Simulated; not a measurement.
# CaC2: levels of theory, part 2 of 4

This session takes CaC2 and sets out to relax the crystal, compare levels of theory and see how much the orientation of its molecular ions matters.

DFT PBE+D3(BJ), scalar-relativistic, plane waves, PAW. Steps at another level of theory say so in their titles or inputs.

## (7) Probe: one point at the start

Input file input.yaml:

```yaml
crystal:
  lattice:
    - [-1.8706348354, 2.4288169754, 2.6475013602]
    - [1.8706348354, -2.4288169754, 2.6475013602]
    - [1.8706348354, 2.4288169754, -2.6475013602]
  atoms:
    - { symbol: Ca, position: [0.0, 0.0, 0.0] }
    - { symbol: C, position: [0.610112774, 0.6958071101, 1.1246898523] }
    - { symbol: C, position: [0.389887226, 0.3041928899, 0.8753101477] }
basis:
  ecutwfc: 420
kpoints:
  mp_grid: { grid: [6, 6, 6] }
hamiltonian:
  xc: pbe
  dispersion: d3bj
scf:
  occupations: { method: gaussian, width: 0.1 }
output:
  forces: true
  stress: true
  eigenvalues: true
```

Command:

```console
dft run input.yaml --threads 2 --pin off --max-ram 5120MiB --backend cpu --events-out ev --progress --plain --runs-dir out
```

Standard output, shortened:

```text
[...]
SCF converged after 6 iterations
Free energy (F): -2317.886801 eV
[...]
E sigma→0 (E₀):  -2317.886801 eV
Fermi energy:    6.525821 eV
[...]
--- Forces (eV/Å), atoms counted from 1 ---
  atom   1  Ca     0.00000000     0.00000000     0.00000000
  atom   2  C      0.54873352    -0.15296344    -1.65551672
  atom   3  C     -0.54873352     0.15296344     1.65551672
[...]
--- Stress (GPa, compression-positive) ---
        4.406748       1.530385      -2.244414
        1.530393      -9.214254       1.959825
       -2.244423       1.959811      30.030530
  P = ⅓ Tr σ = 8.4077 GPa (84.077 kbar)
--- Band table (eV; the first three rows and the last of 112) ---
  k-point 0: bands = ["-33.9954", "-15.1310", "-15.0075", "-14.9622", "-7.6884", "2.4813", "3.1133", "3.9543", "4.5298", "7.0923", "7.8066", "9.0604", "10.2443"]
[...]
```

Wall time 1.6 s (2 threads of Arm Neoverse V2, shared host); peak memory 0.34 GiB.

From the probe: pressure 8.4 GPa, largest force 1.75 eV/Å, gap on this mesh 1.13 eV. With stress or forces this large, a rough relaxation on a coarse mesh goes ahead of the careful one.

## (8) Rough relaxation on the coarse mesh

Changes to input.yaml since step 7:

```diff
@@ -22 +22,6 @@
   eigenvalues: true
+relax:
+  adjacent_minimum: "off"
+  f_tol: 0.052
+  max_steps: 70
+  cell: { stress_tol: 0.4 }
```

Command:

```console
dft run input.yaml --threads 2 --pin off --max-ram 5120MiB --backend cpu --events-out ev --progress --plain --runs-dir out
```

Standard output, shortened:

```text
Warning: RAYON_NUM_THREADS=2 ignored (pool sized by the plan → 2); use --threads N
[...]
[... 4 set-up lines as earlier in the session ...]
[...]
Crystal: 3 atoms, lattice volume = 48.115 Å³
[...]
relax step   8: F+E_penalty+E_count = -2319.19517871 eV  Δ(F+E_penalty+E_count) = -7.300e-3 eV  max|allowed force component| = 8.906e-1 eV/Å  Δτ_max = 0.1064 Å  P = -0.423 GPa  Ω = 46.061 Å³  energy of the carried Pulay correction = +2.764e-3 eV  (6 SCF iters, dr2 threshold 3.00e-7 eV, accepted)
[...]
```

## (9) The output, continued: one molecular ion turned at random, relaxed

The log, continued:

```text
SCF iter   1: F=—  HF=-2319.226790 eV  |F-HF|=—  |Δ(HF+E_count)|=         —  Δρ=1.49e-2  dr2=6.03e-2  ethr=3.32e-4  ⟨swp⟩=1.1  Hψ=11984  notcnv=0
preconditioner: auto → none  [insulator: Δε(μ)=1.363 eV  Ē_g=15.505 eV  σ=0.100 eV  W_gap=1.00  n_scr=14 (ndim 8)  ℏωp=21.8 eV  f_vac=0.000  D(μ)=0.00/eV (n_scr^D=0)  ε∞_Penn≈3.0]
SCF iter   2: F=—  HF=-2319.211161 eV  |F-HF|=—  |Δ(HF+E_count)|=   1.56e-2  Δρ=5.53e-3  dr2=4.76e-3  ethr=3.32e-4  ⟨swp⟩=2.4  Hψ=2111  notcnv=0
SCF iter   3: F=—  HF=-2319.211215 eV  |F-HF|=—  |Δ(HF+E_count)|=   5.37e-5  Δρ=1.48e-3  dr2=2.89e-4  ethr=2.64e-5  ⟨swp⟩=2.0  Hψ=1737  notcnv=0
SCF iter   4: F=—  HF=-2319.211295 eV  |F-HF|=—  |Δ(HF+E_count)|=   8.04e-5  Δρ=2.37e-4  dr2=2.26e-5  ethr=1.61e-6  ⟨swp⟩=2.0  Hψ=1863  notcnv=0
SCF iter   5: F=—  HF=-2319.211292 eV  |F-HF|=—  |Δ(HF+E_count)|=   3.39e-6  Δρ=4.06e-5  dr2=3.71e-7  ethr=1.25e-7  ⟨swp⟩=2.0  Hψ=1909  notcnv=0
SCF iter   6: F=-2319.211292 eV  HF=-2319.211292 eV  |F-HF|=3.73e-10  |Δ(HF+E_count)|=   2.40e-7  Δρ=7.93e-6  dr2=1.04e-8  ethr=1.67e-9  ⟨swp⟩=5.8  Hψ=7345  notcnv=0
SCF 9 converged in 6 iterations: F = -2319.211292 eV  dr2 = 1.04e-8
relax step   9: F+E_penalty+E_count = -2319.21129215 eV  Δ(F+E_penalty+E_count) = -1.611e-2 eV  max|allowed force component| = 1.051e-1 eV/Å  Δτ_max = 0.0539 Å  P = -0.171 GPa  Ω = 46.215 Å³  energy of the carried Pulay correction = +2.552e-3 eV  (6 SCF iters, dr2 threshold 3.00e-7 eV, accepted)
Crystal: 3 atoms, lattice volume = 46.235 Å³
Basis set: ecut = 420 eV, 907 PW (Γ), exchange–correlation on 60×60×60 points (8 copies of the dense FFT grid, shifted against one another)
iter 1 solved again at ethr=1.49e-5 eV; its pass at ethr=3.10e-3 eV (dr2=2.68e-3 eV) is discarded
SCF iter   1: F=—  HF=-2319.214701 eV  |F-HF|=—  |Δ(HF+E_count)|=         —  Δρ=3.07e-3  dr2=2.75e-3  ethr=1.49e-5  ⟨swp⟩=2.0  Hψ=11361  notcnv=0
preconditioner: auto → none  [insulator: Δε(μ)=1.319 eV  Ē_g=15.491 eV  σ=0.100 eV  W_gap=1.00  n_scr=14 (ndim 8)  ℏωp=21.8 eV  f_vac=0.000  D(μ)=0.00/eV (n_scr^D=0)  ε∞_Penn≈3.0]
SCF iter   2: F=—  HF=-2319.213938 eV  |F-HF|=—  |Δ(HF+E_count)|=   7.63e-4  Δρ=1.12e-3  dr2=2.14e-4  ethr=1.49e-5  ⟨swp⟩=2.4  Hψ=1896  notcnv=0
SCF iter   3: F=—  HF=-2319.213922 eV  |F-HF|=—  |Δ(HF+E_count)|=   1.60e-5  Δρ=2.89e-4  dr2=1.12e-5  ethr=1.19e-6  ⟨swp⟩=2.1  Hψ=1891  notcnv=0
SCF iter   4: F=—  HF=-2319.213926 eV  |F-HF|=—  |Δ(HF+E_count)|=   3.58e-6  Δρ=4.21e-5  dr2=8.47e-7  ethr=6.24e-8  ⟨swp⟩=2.2  Hψ=1980  notcnv=0
iter 5 did not close the SCF: its close was put off for the readings that it lacked (scf_convergence_deferred on its scf_iter line)
SCF iter   5: F=-2319.213925 eV  HF=-2319.213925 eV  |F-HF|=4.69e-9  |Δ(HF+E_count)|=   1.94e-7  Δρ=9.44e-6  dr2=1.76e-8  ethr=4.71e-9  ⟨swp⟩=2.5  Hψ=2363  notcnv=0
SCF iter   6: F=-2319.213925 eV  HF=-2319.213925 eV  |F-HF|=1.14e-11  |Δ(HF+E_count)|=   6.28e-9  Δρ=1.19e-6  dr2=3.35e-10  ethr=9.80e-11  ⟨swp⟩=2.3  Hψ=5671  notcnv=0
SCF 10 converged in 6 iterations: F = -2319.213925 eV  dr2 = 3.35e-10
relax step  10: F+E_penalty+E_count = -2319.21392537 eV  Δ(F+E_penalty+E_count) = -2.633e-3 eV  max|allowed force component| = 3.800e-2 eV/Å  Δτ_max = 0.0116 Å  P = +0.049 GPa  Ω = 46.235 Å³  energy of the carried Pulay correction = +2.526e-3 eV  (6 SCF iters, dr2 threshold 3.00e-7 eV, accepted)
[... 1 set-up line as earlier in the session ...]
iter 1 solved again at ethr=3.12e-6 eV; its pass at ethr=3.10e-3 eV (dr2=5.62e-4 eV) is discarded
SCF iter   1: F=—  HF=-2319.261370 eV  |F-HF|=—  |Δ(HF+E_count)|=         —  Δρ=1.92e-3  dr2=2.30e-4  ethr=3.12e-6  ⟨swp⟩=3.2  Hψ=12752  notcnv=0
preconditioner: auto → none  [insulator: Δε(μ)=1.339 eV  Ē_g=15.494 eV  σ=0.100 eV  W_gap=1.00  n_scr=14 (ndim 8)  ℏωp=21.8 eV  f_vac=0.000  D(μ)=0.00/eV (n_scr^D=0)  ε∞_Penn≈3.0]
SCF iter   2: F=—  HF=-2319.261688 eV  |F-HF|=—  |Δ(HF+E_count)|=   3.19e-4  Δρ=9.54e-4  dr2=4.58e-5  ethr=1.28e-6  ⟨swp⟩=2.0  Hψ=1898  notcnv=0
SCF iter   3: F=—  HF=-2319.261811 eV  |F-HF|=—  |Δ(HF+E_count)|=   1.22e-4  Δρ=1.55e-4  dr2=3.37e-6  ethr=2.54e-7  ⟨swp⟩=2.0  Hψ=1911  notcnv=0
SCF iter   4: F=—  HF=-2319.261813 eV  |F-HF|=—  |Δ(HF+E_count)|=   2.13e-6  Δρ=1.50e-5  dr2=2.72e-8  ethr=1.87e-8  ⟨swp⟩=2.3  Hψ=2171  notcnv=0
SCF iter   5: F=—  HF=-2319.261814 eV  |F-HF|=—  |Δ(HF+E_count)|=   1.11e-6  Δρ=3.55e-6  dr2=1.70e-9  ethr=1.51e-10  ⟨swp⟩=2.4  Hψ=2392  notcnv=0
SCF iter   6: F=-2319.261814 eV  HF=-2319.261814 eV  |F-HF|=6.37e-12  |Δ(HF+E_count)|=   3.36e-9  Δρ=3.99e-7  dr2=4.34e-11  ethr=9.45e-12  ⟨swp⟩=2.9  Hψ=5590  notcnv=0
SCF 11 converged in 6 iterations: F = -2319.261814 eV  dr2 = 4.34e-11
relax step  11: F+E_penalty+E_count = -2319.26181400 eV  Δ(F+E_penalty+E_count) = -4.789e-2 eV  max|allowed force component| = 1.517e-1 eV/Å  Δτ_max = 0.0000 Å  P = +0.948 GPa  Ω = 46.235 Å³  stress off target by 2.35e0 GPa  SCF on the basis re-selected at this cell (its energy is not comparable with the rows above)  (6 SCF iters)
basis re-selected at this cell: Δ(F+E_penalty+E_count) = -4.789e-2 eV, ΔP = +0.898 GPa vs the last step (what re-selecting the basis moved, of the pressure what is left beyond the Pulay correction that the steps carried, after the strain that the cell walked since its last selection, with what the two solves' SCF thresholds leave and, on support functions, any second-order correction that the steps lacked; it is no measure of the basis error at this ecutwfc). This SCF's stress stands 2.35e0 GPa from its target on what of the cell is left free (relax.cell.stress_tol is 4.00e-1 GPa) and its largest allowed force component is 1.52e-1 eV/Å (relax.f_tol is 5.20e-2 eV/Å): not within both, so this SCF does not close the relaxation
Crystal: 3 atoms, lattice volume = 46.749 Å³
Basis set: ecut = 420 eV, 921 PW (Γ), exchange–correlation on 60×60×60 points (8 copies of the dense FFT grid, shifted against one another)
iter 1 solved again at ethr=2.17e-5 eV; its pass at ethr=3.10e-3 eV (dr2=3.90e-3 eV) is discarded
SCF iter   1: F=—  HF=-2319.264885 eV  |F-HF|=—  |Δ(HF+E_count)|=         —  Δρ=3.50e-3  dr2=3.91e-3  ethr=2.17e-5  ⟨swp⟩=2.0  Hψ=11336  notcnv=0
preconditioner: auto → none  [insulator: Δε(μ)=1.331 eV  Ē_g=15.448 eV  σ=0.100 eV  W_gap=1.00  n_scr=14 (ndim 8)  ℏωp=21.7 eV  f_vac=0.000  D(μ)=0.00/eV (n_scr^D=0)  ε∞_Penn≈3.0]
SCF iter   2: F=—  HF=-2319.263826 eV  |F-HF|=—  |Δ(HF+E_count)|=   1.06e-3  Δρ=1.29e-3  dr2=3.55e-4  ethr=2.17e-5  ⟨swp⟩=2.1  Hψ=1838  notcnv=0
SCF iter   3: F=—  HF=-2319.263792 eV  |F-HF|=—  |Δ(HF+E_count)|=   3.47e-5  Δρ=3.28e-4  dr2=2.24e-5  ethr=1.97e-6  ⟨swp⟩=2.5  Hψ=2285  notcnv=0
SCF iter   4: F=—  HF=-2319.263794 eV  |F-HF|=—  |Δ(HF+E_count)|=   2.61e-6  Δρ=6.81e-5  dr2=1.10e-6  ethr=1.24e-7  ⟨swp⟩=2.0  Hψ=2013  notcnv=0
iter 5 did not close the SCF: its close was put off for the readings that it lacked (scf_convergence_deferred on its scf_iter line)
SCF iter   5: F=-2319.263795 eV  HF=-2319.263795 eV  |F-HF|=3.22e-8  |Δ(HF+E_count)|=   2.43e-7  Δρ=1.39e-5  dr2=3.69e-8  ethr=6.11e-9  ⟨swp⟩=2.0  Hψ=1927  notcnv=0
SCF iter   6: F=-2319.263795 eV  HF=-2319.263795 eV  |F-HF|=9.78e-11  |Δ(HF+E_count)|=   3.76e-8  Δρ=1.32e-6  dr2=5.93e-10  ethr=2.05e-10  ⟨swp⟩=2.9  Hψ=5515  notcnv=0
SCF 12 converged in 6 iterations: F = -2319.263795 eV  dr2 = 5.93e-10
relax step  12: F+E_penalty+E_count = -2319.26379471 eV  Δ(F+E_penalty+E_count) = -1.981e-3 eV  max|allowed force component| = 4.867e-1 eV/Å  Δτ_max = 0.0133 Å  P = -0.511 GPa  Ω = 46.749 Å³  energy of the carried Pulay correction = -6.810e-4 eV  (6 SCF iters, dr2 threshold 3.00e-7 eV, accepted)
Crystal: 3 atoms, lattice volume = 46.894 Å³
Basis set: ecut = 420 eV, 929 PW (Γ), exchange–correlation on 60×60×60 points (8 copies of the dense FFT grid, shifted against one another)
iter 1 solved again at ethr=7.19e-6 eV; its pass at ethr=3.10e-3 eV (dr2=1.29e-3 eV) is discarded
SCF iter   1: F=—  HF=-2319.266524 eV  |F-HF|=—  |Δ(HF+E_count)|=         —  Δρ=1.82e-3  dr2=1.25e-3  ethr=7.19e-6  ⟨swp⟩=2.0  Hψ=11184  notcnv=0
preconditioner: auto → none  [insulator: Δε(μ)=1.423 eV  Ē_g=15.483 eV  σ=0.100 eV  W_gap=1.00  n_scr=14 (ndim 8)  ℏωp=21.7 eV  f_vac=0.000  D(μ)=0.00/eV (n_scr^D=0)  ε∞_Penn≈3.0]
SCF iter   2: F=—  HF=-2319.266181 eV  |F-HF|=—  |Δ(HF+E_count)|=   3.43e-4  Δρ=6.20e-4  dr2=6.06e-5  ethr=6.95e-6  ⟨swp⟩=2.0  Hψ=1976  notcnv=0
SCF iter   3: F=—  HF=-2319.266188 eV  |F-HF|=—  |Δ(HF+E_count)|=   7.37e-6  Δρ=2.45e-4  dr2=8.22e-6  ethr=3.37e-7  ⟨swp⟩=2.5  Hψ=1964  notcnv=0
iter 4 did not close the SCF: its close was put off for the readings that it lacked (scf_convergence_deferred on its scf_iter line)
SCF iter   4: F=-2319.266192 eV  HF=-2319.266192 eV  |F-HF|=1.07e-7  |Δ(HF+E_count)|=   3.93e-6  Δρ=3.45e-5  dr2=2.17e-7  ethr=4.57e-8  ⟨swp⟩=2.7  Hψ=2081  notcnv=0
iter 5 did not close the SCF: its close was put off for the readings that it lacked (scf_convergence_deferred on its scf_iter line)
SCF iter   5: F=-2319.266192 eV  HF=-2319.266192 eV  |F-HF|=3.90e-9  |Δ(HF+E_count)|=   1.53e-7  Δρ=4.25e-6  dr2=5.05e-9  ethr=1.21e-9  ⟨swp⟩=2.0  Hψ=1932  notcnv=0
SCF iter   6: F=-2319.266192 eV  HF=-2319.266192 eV  |F-HF|=1.46e-11  |Δ(HF+E_count)|=   5.10e-9  Δρ=5.07e-7  dr2=8.35e-11  ethr=2.80e-11  ⟨swp⟩=2.1  Hψ=4818  notcnv=0
SCF 13 converged in 6 iterations: F = -2319.266192 eV  dr2 = 8.35e-11
relax step  13: F+E_penalty+E_count = -2319.26619224 eV  Δ(F+E_penalty+E_count) = -2.398e-3 eV  max|allowed force component| = 1.253e-2 eV/Å  Δτ_max = 0.0049 Å  P = -0.114 GPa  Ω = 46.894 Å³  energy of the carried Pulay correction = -8.731e-4 eV  (6 SCF iters, dr2 threshold 3.00e-7 eV, accepted)
iter 1 solved again at ethr=1.13e-6 eV; its pass at ethr=3.10e-3 eV (dr2=2.03e-4 eV) is discarded
SCF iter   1: F=—  HF=-2319.267217 eV  |F-HF|=—  |Δ(HF+E_count)|=         —  Δρ=8.02e-5  dr2=3.57e-7  ethr=1.13e-6  ⟨swp⟩=3.1  Hψ=12851  notcnv=0
eigensolver tolerance schedule: the retry pair's looser diagonalisation over-reported the residual by 568.45 of it (diagonalisation noise at 0.26 of the residual, at the tolerance the schedule requests for it); recorded, not acted on — ethr = c·dr2/N_el stays at c = 1.0e-1
preconditioner: auto → none  [insulator: Δε(μ)=1.406 eV  Ē_g=15.475 eV  σ=0.100 eV  W_gap=1.00  n_scr=14 (ndim 8)  ℏωp=21.7 eV  f_vac=0.000  D(μ)=0.00/eV (n_scr^D=0)  ε∞_Penn≈3.0]
SCF iter   2: F=—  HF=-2319.267217 eV  |F-HF|=—  |Δ(HF+E_count)|=   8.42e-7  Δρ=4.02e-5  dr2=7.83e-8  ethr=1.98e-9  ⟨swp⟩=2.7  Hψ=2413  notcnv=0
SCF iter   3: F=—  HF=-2319.267218 eV  |F-HF|=—  |Δ(HF+E_count)|=   6.03e-7  Δρ=7.27e-6  dr2=8.39e-9  ethr=4.35e-10  ⟨swp⟩=2.0  Hψ=2016  notcnv=0
iter 4 did not close the SCF: its close was put off for the readings that it lacked (scf_convergence_deferred on its scf_iter line)
SCF iter   4: F=-2319.267218 eV  HF=-2319.267218 eV  |F-HF|=6.82e-11  |Δ(HF+E_count)|=   1.53e-8  Δρ=6.34e-7  dr2=7.36e-11  ethr=4.66e-11  ⟨swp⟩=2.0  Hψ=2013  notcnv=0
iter 5 did not close the SCF: its close was put off for the readings that it lacked (scf_convergence_deferred on its scf_iter line)
SCF iter   5: F=-2319.267218 eV  HF=-2319.267218 eV  |F-HF|=5.91e-12  |Δ(HF+E_count)|=  6.73e-11  Δρ=1.59e-7  dr2=3.83e-12  ethr=1.00e-12  ⟨swp⟩=2.3  Hψ=1850  notcnv=0
SCF iter   6: F=-2319.267218 eV  HF=-2319.267218 eV  |F-HF|=4.55e-13  |Δ(HF+E_count)|=  7.28e-12  Δρ=2.31e-8  dr2=1.43e-13  ethr=1.00e-12  ⟨swp⟩=2.0  Hψ=3770  notcnv=0
SCF 14 converged in 6 iterations: F = -2319.267218 eV  dr2 = 1.43e-13
relax step  14: F+E_penalty+E_count = -2319.26721800 eV  Δ(F+E_penalty+E_count) = -1.026e-3 eV  max|allowed force component| = 1.052e-2 eV/Å  Δτ_max = 0.0000 Å  P = -0.082 GPa  Ω = 46.894 Å³  stress off target by 1.85e-1 GPa  SCF on the basis re-selected at this cell (its energy is not comparable with the rows above)  (6 SCF iters)
basis re-selected at this cell: Δ(F+E_penalty+E_count) = -1.026e-3 eV, ΔP = +0.031 GPa vs the last step (what re-selecting the basis moved, of the pressure what is left beyond the Pulay correction that the steps carried, after the strain that the cell walked since its last selection, with what the two solves' SCF thresholds leave and, on support functions, any second-order correction that the steps lacked; it is no measure of the basis error at this ecutwfc). This SCF's stress stands 1.85e-1 GPa from its target on what of the cell is left free (relax.cell.stress_tol is 4.00e-1 GPa) and its largest allowed force component is 1.05e-2 eV/Å (relax.f_tol is 5.20e-2 eV/Å): within both
SCF converged after 6 iterations
Free energy (F): -2319.267218 eV
Harris-Foulkes:  -2319.267218 eV  (|F-HF|=4.55e-13)
Internal energy: -2319.267218 eV  (E = F + TS)
E sigma→0 (E₀):  -2319.267218 eV
Fermi energy:    5.735902 eV
--- Per-component energies (eV) ---
  E_band       = -147.393897
  E_kinetic    = 451.805542
  E_local      = -947.450302  (includes V_loc(G=0)·N_el)
  E_nonlocal   = 119.768518
  E_hartree    = 297.091239
  E_xc         = -232.490765
  E_vxc        = -288.853196  (∫ρ·V_xc dr)
  E_paw        = -1056.049980  (= ΣΔE_a)
  E_vpaw       = -76.846950  (= ΣTr[D̂ρ^β])
  E_aug_tail   = 0.000007  (compensation charges beyond the density's cutoff)
  E_ewald      = -951.376102
  E_disp       = -0.565374  (pairwise vdW)
  E_smearing   = -0.000000  (= −TS)
  E_closure    = -0.000000  (closes the sum)
  Σ components = -2319.267218   (vs F -2319.267218, Δ=0.00e0)
--- Forces (eV/Å), atoms counted from 1 ---
  atom   1  Ca     0.00000000     0.00000000     0.00000000
  atom   2  C     -0.00748855    -0.00358263     0.01052099
  atom   3  C      0.00748855     0.00358263    -0.01052099
  max |Σ_I F_I| component: 0.00e0 eV/Å
--- Stress (GPa, compression-positive) ---
       -0.161335      -0.008458       0.033510
       -0.008458      -0.113408       0.094463
        0.033510       0.094463       0.027831
  P = ⅓ Tr σ = -0.0823 GPa (-0.823 kbar)
--- Band table (eV; the first three rows and the last of 112) ---
  k-point 0: bands = ["-33.7651", "-14.7845", "-14.7772", "-14.6565", "-7.7420", "2.4380", "2.7913", "4.2138", "4.2604", "8.1418", "8.2918", "9.7671", "10.4624"]
  k-point 1: bands = ["-33.7605", "-14.8272", "-14.8012", "-14.6661", "-7.5783", "2.2282", "2.5519", "3.8765", "4.0191", "7.6886", "9.2971", "10.5216", "10.9420"]
  k-point 2: bands = ["-33.7514", "-14.8907", "-14.8429", "-14.6850", "-7.4023", "2.0133", "2.2740", "3.7290", "3.9311", "6.8025", "11.3256", "11.5325", "11.8851"]
  k-point 111: bands = ["-33.7552", "-14.8159", "-14.8068", "-14.7745", "-7.4454", "0.5644", "3.5597", "3.5633", "5.0345", "8.3818", "10.7923", "11.0997", "12.0228"]
--- Relaxed structure (12 steps of the walk, 12 accepted, 2 SCFs on fresh bases) ---
  F+E_penalty+E_count = -2319.26721800 eV   max|allowed force component| = 1.052e-2 eV/Å   (the final SCF, on the basis selected at the relaxed cell)
  cell:  # Å, volume = 46.8939 Å³
    - [-1.9211790336340178, 2.033867694714191, 3.276977896981166]
    - [1.920383277409115, -1.8146501978701894, 3.0753055749265843]
    - [1.9221734376699766, 1.8154160714823089, -3.075867829336409]
  atoms:
    - { symbol: Ca, position: [0.0, 0.0, 0.0] }
    - { symbol: C, position: [0.6116642499573558, 0.5984030751903207, 1.014182063568659] }
    - { symbol: C, position: [0.3883357500426442, 0.4015969248096791, 0.985817936431341] }
```

Wall time 25 s (2 threads of Arm Neoverse V2, shared host); peak memory 0.37 GiB.

The steps of the relaxation:

```tsv
step	energy from step 1 (eV/cell)	largest force component (eV/Å)	pressure (GPa)	volume (Å³)
1	0.0000	1.6555	8.41	48.11
2	-0.5389	0.4628	1.78	49.34
3	-0.7885	0.2873	0.76	48.90
4	-1.0005	0.1087	1.07	48.33
5	-1.1484	0.9321	-0.83	47.92
6	-1.2524	0.2197	-0.40	47.44
7	-1.3011	0.1489	-0.30	46.80
8	-1.3084	0.8906	-0.42	46.06
9	-1.3245	0.1051	-0.17	46.22
10	-1.3271	0.0380	0.05	46.23
11	-1.3750	0.1517	0.95	46.23
12	-1.3770	0.4867	-0.51	46.75
13	-1.3794	0.0125	-0.11	46.89
14	-1.3804	0.0105	-0.08	46.89
```

Step 1 is the start. Steps 11, 14 repeat the geometry before on a plane-wave basis chosen anew for that cell, so the energy can jump there without any move; the table keeps such jumps.

| input's cell | before | after | change |
| --- | --- | --- | --- |
| a (Å) | 4.051 | 4.309 | +6.4 % |
| b (Å) | 4.051 | 4.054 | +0.1 % |
| c (Å) | 4.051 | 4.056 | +0.1 % |
| α (°) | 124.99 | 123.44 | -1.55° |
| β (°) | 106.32 | 125.22 | +18.91° |
| γ (°) | 98.37 | 81.12 | -17.26° |
| volume (Å³/atom) | 16.04 | 15.63 | -2.5 % |

The largest move, 0.41 Å, apart from the change of the cell, is shared by several atoms, C2 among them.

(Part 2 of 4 ends here.)
